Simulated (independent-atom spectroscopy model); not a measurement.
# Characterising TiAl2 on paper

What would one expect for TiAl2? Wanted: its attenuation of X-rays, its core-loss edges, its electron mean free paths and its photoelectron survey.

The numbers are computed with independent-atom spectroscopy model (version 2): independent atoms, textbook formulas over atomic cross sections; no chemical shifts or fine structure; level and line energies, yields and scattering factors come from tables.

### 1 The sample

* formula: TiAl2
* density: 3.504 g/cm³ (from a deposited cell)
* molar mass: 101.83 g/mol
* atoms per volume: 62.2 per nm³

| element | atoms (%) | mass (%) |
| --- | --- | --- |
| Ti | 33.3 | 47.0 |
| Al | 66.7 | 53.0 |

### 2 How far X-rays get

Model: mass attenuation by the mixture rule over the Elam, Ravel and Sieber tables (photoabsorption, coherent and incoherent scattering); narrow-beam half-value layer.

Settings:

```json
{
  "elements": ["Ti", "Al"],
  "counts": [1, 2],
  "density": 3.504,
  "photon_energy": [1.61, 15, 16.2, 17.48, 30, 122.1, 231.0, 300, 356, 661.7]
}
```

Units: density in g/cm³, photon_energy in keV.

The script writes no log. Its result record:

```text
status: converged
mass_attenuation [cm^2/g]: [2773.0, 21.087, 16.944, 13.639, 2.9362, 0.17723, 0.11766, 0.10425, 0.096658, 0.073366]
half_value_layer [mm]: [0.00071335, 0.09381, 0.11675, 0.14503, 0.67372, 11.162, 16.812, 18.975, 20.465, 26.963]
photo_share [%]: [99.905, 97.346, 96.932, 96.456, 89.811, 19.16, 3.9924, 2.0592, 1.3515, 0.34566]
coherent_share [%]: [0.094421, 2.0933, 2.3519, 2.6333, 5.452, 7.943, 3.5371, 2.397, 1.8469, 0.71214]
incoherent_share [%]: [0.00087137, 0.56085, 0.71628, 0.91092, 4.737, 72.897, 92.47, 95.544, 96.802, 98.942]
```

Linear coefficient and transmission through 1 mm:

| energy (keV) | μ/ρ (cm²/g) | μ (1/cm) | half-value layer (mm) | through 1 mm |
| --- | --- | --- | --- | --- |
| 1.610 | 2770 | 9720 | 7.13e-04 | < 1e-13 |
| 15.00 | 21.1 | 73.9 | 0.0938 | 6.2e-04 |
| 16.20 | 16.9 | 59.4 | 0.117 | 0.0026 |
| 17.48 | 13.6 | 47.8 | 0.145 | 0.0084 |
| 30.00 | 2.94 | 10.3 | 0.674 | 0.36 |
| 122.1 | 0.177 | 0.621 | 11.2 | 0.94 |
| 231.0 | 0.118 | 0.412 | 16.8 | 0.96 |
| 300.0 | 0.104 | 0.365 | 19.0 | 0.96 |
| 356.0 | 0.0967 | 0.339 | 20.5 | 0.97 |
| 661.7 | 0.0734 | 0.257 | 27.0 | 0.97 |

### 3 EELS edges

Model: core-loss signal of a thin specimen = atoms x partial cross section (first Born, Dirac-Hartree-Slater continuum), each subshell from its own tabulated edge; single scattering, no white lines; K, p, d and f edges from 35 to 3200 eV, the lower partner alone where a pair is split widely.

Settings:

```json
{
  "elements": ["Ti", "Al"],
  "counts": [1, 2],
  "density": 3.504,
  "beam_energy": 300,
  "collection_angle": 50,
  "window": 50
}
```

Units: density in g/cm³, beam_energy in keV, collection_angle in mrad, window in eV.

The script writes no log. Its result record:

```text
status: converged
edge_element: ["Al", "Ti", "Al"]
edge_name: ["L23", "L23", "K"]
edge_energy [eV]: [72.5, 453.8, 1559.0]
edge_cross_section [b]: [76490.0, 4490.8, 101.79]
edge_signal [% of strongest]: [100.0, 2.9356, 0.13308]
```

Spectrum (EELS), without widths or background.

```
Al L23 72.50       100 ################################
Ti L23 453.8      2.94 #################
   Al K 1559     0.133 ###
```
(bars on a logarithmic scale, % of the strongest)

### 4 How far electrons travel

Model: electron mean free paths: inelastic by TPP-2M with the stated gap parameter, elastic and transport from Dirac partial-wave cross sections of free atoms, attenuation length as the inelastic path times 1 - 0.738 albedo.

Settings:

```json
{
  "elements": ["Ti", "Al"],
  "counts": [1, 2],
  "density": 3.504,
  "electron_energy": [100.0, 300.0, 700.0, 1200.0, 2000.0, 2390.0, 3030.0, 8000.0],
  "valence_electrons": 10,
  "tpp_gap_parameter": 0.0
}
```

Units: density in g/cm³, electron_energy in eV, tpp_gap_parameter in eV.

The script writes no log. Its result record:

```text
status: converged
inelastic [nm]: [0.521, 0.94151, 1.7119, 2.5863, 3.8819, 4.4847, 5.4455, 12.273]
elastic [nm]: [0.27077, 0.48863, 0.82942, 1.1892, 1.7023, 1.9441, 2.3208, 5.082]
transport [nm]: [0.66381, 1.988, 5.9717, 12.97, 28.02, 37.103, 53.951, 270.2]
albedo: [0.43973, 0.32139, 0.2228, 0.16626, 0.12168, 0.10784, 0.091681, 0.043447]
attenuation_length [nm]: [0.35193, 0.7182, 1.4304, 2.269, 3.5333, 4.1278, 5.0771, 11.879]
plasmon_energy [eV]: 16.893
```

```
energy (eV)  inelastic (nm)  elastic (nm)  transport (nm)  3 × attenuation length (nm)
      100.0           0.521         0.271           0.664                         1.06
      300.0           0.942         0.489            1.99                         2.15
      700.0            1.71         0.829            5.97                         4.29
       1200            2.59          1.19            13.0                         6.81
       2000            3.88          1.70            28.0                         10.6
       2390            4.48          1.94            37.1                         12.4
       3030            5.45          2.32            54.0                         15.2
       8000            12.3          5.08             270                         35.6
```

### 5 Core-level photoelectron peaks

Model: photoelectron survey: area = atoms x Dirac-Hartree-Slater cross section x dipole angular factor (unpolarised) x TPP-2M path with the stated gap; tabulated elemental binding energies, no chemical shifts, flat transmission; full shells over 14 eV, above 150 eV kinetic energy and 1 percent.

Settings:

```json
{
  "elements": ["Ti", "Al"],
  "counts": [1, 2],
  "density": 3.504,
  "photon_energy": 1486.7,
  "source_analyser_angle": 54.7,
  "valence_electrons": 10,
  "tpp_gap_parameter": 0.0
}
```

Units: density in g/cm³, photon_energy in eV, source_analyser_angle in degrees, tpp_gap_parameter in eV.

The script writes no log. Its result record:

```text
status: converged
peak_element: ["Ti", "Ti", "Al", "Al", "Ti", "Ti", "Ti"]
peak_orbital: ["3p", "3s", "2p", "2s", "2p3/2", "2p1/2", "2s"]
peak_binding [eV]: [32.6, 58.7, 72.6, 117.8, 453.8, 460.2, 560.9]
peak_area [% of strongest]: [20.644, 11.921, 26.718, 36.939, 100.0, 51.381, 59.161]
```

With kinetic energies (work function left out):

```csv
peak,binding (eV),kinetic (eV),area (%)
Ti 3p,32.6,1454.1,20.6
Ti 3s,58.7,1428.0,11.9
Al 2p,72.6,1414.1,26.7
Al 2s,117.8,1368.9,36.9
Ti 2p3/2,453.8,1032.9,100
Ti 2p1/2,460.2,1026.5,51.4
Ti 2s,560.9,925.8,59.2
```

Spectrum (XPS); heights are relative areas.

```
   Ti 3p 32.60      20.6 #######
   Ti 3s 58.70      11.9 ####
   Al 2p 72.60      26.7 #########
   Al 2s 117.8      36.9 ############
Ti 2p3/2 453.8       100 ################################
Ti 2p1/2 460.2      51.4 ################
   Ti 2s 560.9      59.2 ###################
```
(% of the strongest)

### 6 Summary of results

```
                               quantity                 value
half-value layer at 1.610 and 661.7 keV  7.13e-04 and 27.0 mm
                    strongest loss edge      Al L23, 72.50 eV
              inelastic path at 1200 eV               2.59 nm
               attenuation length there               2.27 nm
           free-electron plasmon energy               16.9 eV
           strongest photoelectron peak    Ti 2p3/2, 453.8 eV
```

**Reading.** Compton scattering overtakes photoabsorption between 30.00 and 122.1 keV. With 67 % of the atoms, Al carries 97 % of the listed signal. At 1200 eV, 95 % of a signal at normal exit comes from the top 6.8 nm (three attenuation lengths). Above that the inelastic path grows about as energy to the power 0.82. In the survey the strongest is Ti 2p3/2 at 453.8 eV; Ti gives 79 % of the summed signal with 33 % of the atoms. Independent atoms give no chemical shifts, near-edge structure or detector effects.
